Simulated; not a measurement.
**YHg: response to strain**

Aim: deform YHg (zz strain of -1 %) and compute stress, forces and field gradients with LAPW, PAW and all-electron datasets made for the crystal.

Computed with an electronic-structure code (DFT LDA, scalar-relativistic, unless a step's input says otherwise).

**1. The starting structure**

It takes space group Pm-3m (No. 221, cubic). Conventional cell: a = 3.682 Å, b = 3.682 Å, c = 3.682 Å, α = 90.00°, β = 90.00°, γ = 90.00°. Around Y (site symmetry m-3m) lie 8 Hg at 3.19 Å. Hg (site symmetry m-3m) is surrounded by 8 Y at 3.19 Å.

As a file:

```
CELL_PARAMETERS angstrom
3.68200 0.00000 0.00000
0.00000 3.68200 0.00000
0.00000 0.00000 3.68200
ATOMIC_POSITIONS crystal
Y 0.50000 0.50000 0.50000
Hg 0.00000 0.00000 0.00000
```

Atoms are numbered in the order of the input: Y1, Hg2.

**2. The deformed structure**

Space group Pm-3m before, P4/mmm after.

**3. All-electron LAPW**

Input file input.yaml:

```yaml
crystal:
  lattice:
    - [3.682, 0.0, 0.0]
    - [0.0, 3.682, 0.0]
    - [0.0, 0.0, 3.64518]
  atoms:
    - { symbol: "Y", position: [0.5, 0.5, 0.5] }
    - { symbol: Hg, position: [0.0, 0.0, 0.0] }
kpoints:
  mp_grid: { grid: [11, 11, 11] }
  band_path:
    path:
      - [0.0, 0.0, 0.0]
      - [0.0, 0.5, 0.0]
      - [0.5, 0.5, 0.0]
      - [0.0, 0.0, 0.0]
      - [0.0, 0.0, 0.5]
      - [0.0, 0.5, 0.5]
      - [0.5, 0.5, 0.5]
      - [0.0, 0.0, 0.5]
      - [0.0, 0.5, 0.0]
    npoints: 5
scf:
  occupations: { method: fermi_dirac, width: 0.08 }
hamiltonian:
  xc: lda
  pseudopotentials: { kind: all_electron, lapw: { basis_error: 0.00025 } }
output:
  forces: true
  stress: true
  eigenvalues: true
```

The run is started by

```
> dft run input.yaml --threads 1 --pin off --max-ram 3072MiB --backend cpu --events-out ev --progress --plain --runs-dir out
```

Standard output:

```text
LAPW: plane waves up to 7.392 Å⁻¹, error target 2.5e-4 eV per atom; small_component_spin mean_spin; Y in spheres of 1.524 Å, 27 of its electrons in bands, Dirac shells []; Hg in spheres of 1.654 Å, 34 of its electrons in bands, Dirac shells []
Engine: dft
Pseudopotentials: kind: all_electron
Pseudopotential: Y, LAPW, valence charge 27, Koelling and Harmon's equation, gaussian nucleus
Pseudopotential: Hg, LAPW, valence charge 34, Koelling and Harmon's equation, gaussian nucleus
Functional definition: SPW92
  exchange = slater_x
  correlation = pw_c
Crystal: 2 atoms, lattice volume = 49.418 Å³
Basis set: ecut = 208.2096625101278 eV, 341 PW (Γ), exchange–correlation at level 2
Bands: 37, of which v1, the nominal top of the filled ones, is band 31 counted from 1 (30 counted from 0)
Symmetry: 16 space group operations
Space group: P4/mmm (ITA 123), of the structure as read, at distance tolerance 3.7e-5 Å
k-points: 126 of 1331
Non-local potential: Y, projectors of the file, none
Non-local potential: Hg, projectors of the file, none
Initial density: superposition of atomic densities (chi_scale 0.1, normalization cell, long waves kept (reshape's long-wave potential 0.00 eV rms))
Initial wavefunctions: plane waves of lowest kinetic energy (no species holds an atomic orbital)
Functional: x = slater, c = lda
iter 1 solved again at ethr=9.44e-5 eV; its pass at ethr=1.00e-1 eV (dr2=5.76e-2 eV) is discarded
SCF iter   1: F=—  HF=-625557.049857 eV  |F-HF|=—  |Δ(HF+E_count)|=         —  Δρ=1.22e-2  dr2=5.77e-2  ethr=9.44e-5  ⟨swp⟩=3.0  Hψ=29007  notcnv=0
preconditioner: auto → Kerker (q_TF=auto, 2.826 Å⁻¹)  [metal: Δε(μ)=0.005 eV  Ē_g=14.027 eV  σ=0.080 eV  W_gap=0.02  n_scr=18 (ndim 8)  ℏωp=24.2 eV  f_vac=0.000  D(μ)=2.37/eV (n_scr^D=18)]
SCF iter   2: F=—  HF=-625556.752657 eV  |F-HF|=—  |Δ(HF+E_count)|=   2.97e-1  Δρ=9.19e-3  dr2=9.49e-2  ethr=9.44e-5  ⟨swp⟩=3.0  Hψ=15696  notcnv=0
SCF iter   3: F=—  HF=-625556.661648 eV  |F-HF|=—  |Δ(HF+E_count)|=   9.10e-2  Δρ=6.21e-3  dr2=3.50e-2  ethr=9.44e-5  ⟨swp⟩=2.0  Hψ=13927  notcnv=0
SCF iter   4: F=—  HF=-625556.655294 eV  |F-HF|=—  |Δ(HF+E_count)|=         —  Δρ=3.27e-3  dr2=1.20e-2  ethr=5.74e-5  ⟨swp⟩=2.0  Hψ=13522  notcnv=0
the basis was enlarged: its passes take 453.8 KiB over the memory plan, 1 of 1 planned eigensolver slots
SCF iter   5: F=—  HF=-625556.653515 eV  |F-HF|=—  |Δ(HF+E_count)|=   1.78e-3  Δρ=1.42e-3  dr2=2.50e-3  ethr=1.97e-5  ⟨swp⟩=2.0  Hψ=13826  notcnv=0
iter 6 solved again at ethr=8.22e-8 eV; its pass at ethr=4.09e-6 eV (dr2=5.01e-5 eV) is discarded
SCF iter   6: F=—  HF=-625556.653001 eV  |F-HF|=—  |Δ(HF+E_count)|=   5.14e-4  Δρ=3.38e-4  dr2=5.01e-5  ethr=8.22e-8  ⟨swp⟩=2.0  Hψ=23509  notcnv=0
SCF iter   7: F=—  HF=-625556.652999 eV  |F-HF|=—  |Δ(HF+E_count)|=   2.36e-6  Δρ=1.77e-4  dr2=2.89e-5  ethr=8.22e-8  ⟨swp⟩=2.0  Hψ=13919  notcnv=0
SCF iter   8: F=—  HF=-625556.652991 eV  |F-HF|=—  |Δ(HF+E_count)|=   7.79e-6  Δρ=1.06e-4  dr2=9.89e-6  ethr=4.73e-8  ⟨swp⟩=2.0  Hψ=13919  notcnv=0
SCF iter   9: F=—  HF=-625556.652989 eV  |F-HF|=—  |Δ(HF+E_count)|=   1.51e-6  Δρ=2.01e-5  dr2=2.60e-7  ethr=1.62e-8  ⟨swp⟩=2.0  Hψ=13919  notcnv=0
SCF iter  10: F=-625556.652989 eV  HF=-625556.652989 eV  |F-HF|=2.92e-8  |Δ(HF+E_count)|=   1.21e-8  Δρ=8.98e-6  dr2=6.67e-8  ethr=4.27e-10  ⟨swp⟩=2.0  Hψ=13919  notcnv=0
SCF 1 converged in 10 iterations: F = -625556.652989 eV  dr2 = 6.67e-8
NSCF: frozen V_eff on 41 k-points
SCF converged after 10 iterations
Free energy (F): -625556.652989 eV
Harris-Foulkes:  -625556.652989 eV  (|F-HF|=2.92e-8)
Internal energy: -625556.607254 eV  (E = F + TS)
E sigma→0 (E₀):  -625556.630121 eV
Entropy (-TS):   -0.045736 eV (-22.868 meV/atom)
Fermi energy:    16.209422 eV
--- Per-component energies (eV) ---
  E_band       = -4397.464973
  E_kinetic    = 705091.022037
  E_xc         = -12723.379549
  E_electrostatic = -1317924.249742  (all electrons and nuclei)
  E_smearing   = -0.045736  (= −TS)
  E_closure    = 0.000000  (closes the sum)
  E_atoms      = -625549.253911  (free atoms, spherical and without spin; not in F)
  Σ components = -625556.652989   (vs F -625556.652989, Δ=0.00e0)
  Basis errors (estimates in eV, not in F): energy 5.8e-5 per atom: plane waves 4.6e-5 (2.4e-5 summed), levels above the bands 4.9e-44, relativity 3.7e-9, radial functions 1.1e-5, core shells 1.9e-7; eigenvalues (radial functions only) 6.4e-7; not estimated: angular momenta, meshes, grids; target (lapw.basis_error) 2.5e-4; muffin-tin radii Y 1.524 Å, Hg 1.654 Å
--- Forces (eV/Å), atoms counted from 1 ---
  atom   1  Y     -0.00000000     0.00000000     0.00000000
  atom   2  Hg     0.00000000     0.00000000     0.00000000
  max |Σ_I F_I| component: 5.13e-30 eV/Å
--- Stress (GPa, compression-positive) ---
       -2.914227       0.000000       0.000000
        0.000000      -2.914227       0.000000
        0.000000       0.000000      -2.596439
  P = ⅓ Tr σ = -2.8083 GPa (-28.083 kbar)
--- Band table (eV; the first three rows and the last of 126) ---
  k-point 0: bands = ["-264.7800", "-264.7794", "-264.7794", "-130.0313", "-130.0308", "-130.0276", "-130.0276", "-130.0272", "-99.3906", "-77.4757", "-77.4645", "-77.4645", "-77.4644", "-77.4556", "-77.4556", "-77.4556", "-47.6661", "-47.6661", "-47.6652", "-26.7703", "-6.6983", "-6.6983", "-6.6859", "8.1541", "8.4173", "8.4244", "9.0055", "9.0220", "9.0220", "16.4594", "16.4881", "20.0324", "20.0734", "20.0734", "20.5955", "20.5955", "20.8046"]
  k-point 1: bands = ["-264.7800", "-264.7794", "-264.7794", "-130.0313", "-130.0308", "-130.0276", "-130.0276", "-130.0272", "-99.3906", "-77.4757", "-77.4645", "-77.4645", "-77.4644", "-77.4556", "-77.4556", "-77.4556", "-47.6661", "-47.6661", "-47.6654", "-26.7688", "-6.7099", "-6.6967", "-6.6967", "8.2742", "8.4372", "8.4637", "9.0110", "9.0118", "9.0118", "16.4327", "16.4680", "19.3381", "19.3381", "20.0097", "20.2147", "21.4411", "21.4411"]
  k-point 2: bands = ["-264.7800", "-264.7794", "-264.7794", "-130.0313", "-130.0308", "-130.0276", "-130.0276", "-130.0272", "-99.3906", "-77.4757", "-77.4645", "-77.4645", "-77.4644", "-77.4556", "-77.4556", "-77.4556", "-47.6661", "-47.6661", "-47.6661", "-26.7647", "-6.7736", "-6.6924", "-6.6924", "8.4722", "8.5008", "8.7181", "8.9847", "8.9847", "9.0256", "16.1295", "16.4133", "18.5319", "18.5319", "19.4975", "19.9491", "22.5872", "22.5872"]
  k-point 125: bands = ["-264.7800", "-264.7794", "-264.7794", "-130.0313", "-130.0308", "-130.0276", "-130.0276", "-130.0272", "-99.3905", "-77.4757", "-77.4645", "-77.4645", "-77.4644", "-77.4556", "-77.4556", "-77.4556", "-47.6683", "-47.6683", "-47.6678", "-26.7208", "-6.9032", "-6.8897", "-6.8896", "8.6755", "8.6940", "8.7007", "9.4134", "9.4302", "13.2929", "14.2685", "14.2809", "15.2597", "20.5820", "20.6165", "21.2026", "22.2167", "22.2501"]
```

It took 48 s on 1 thread of Intel Xeon Platinum 8488C (Sapphire Rapids), shared host; peak memory 0.66 GiB.

This run gives: pressure -2.81 GPa; no gap.

(Part 1 of 2 ends here.)
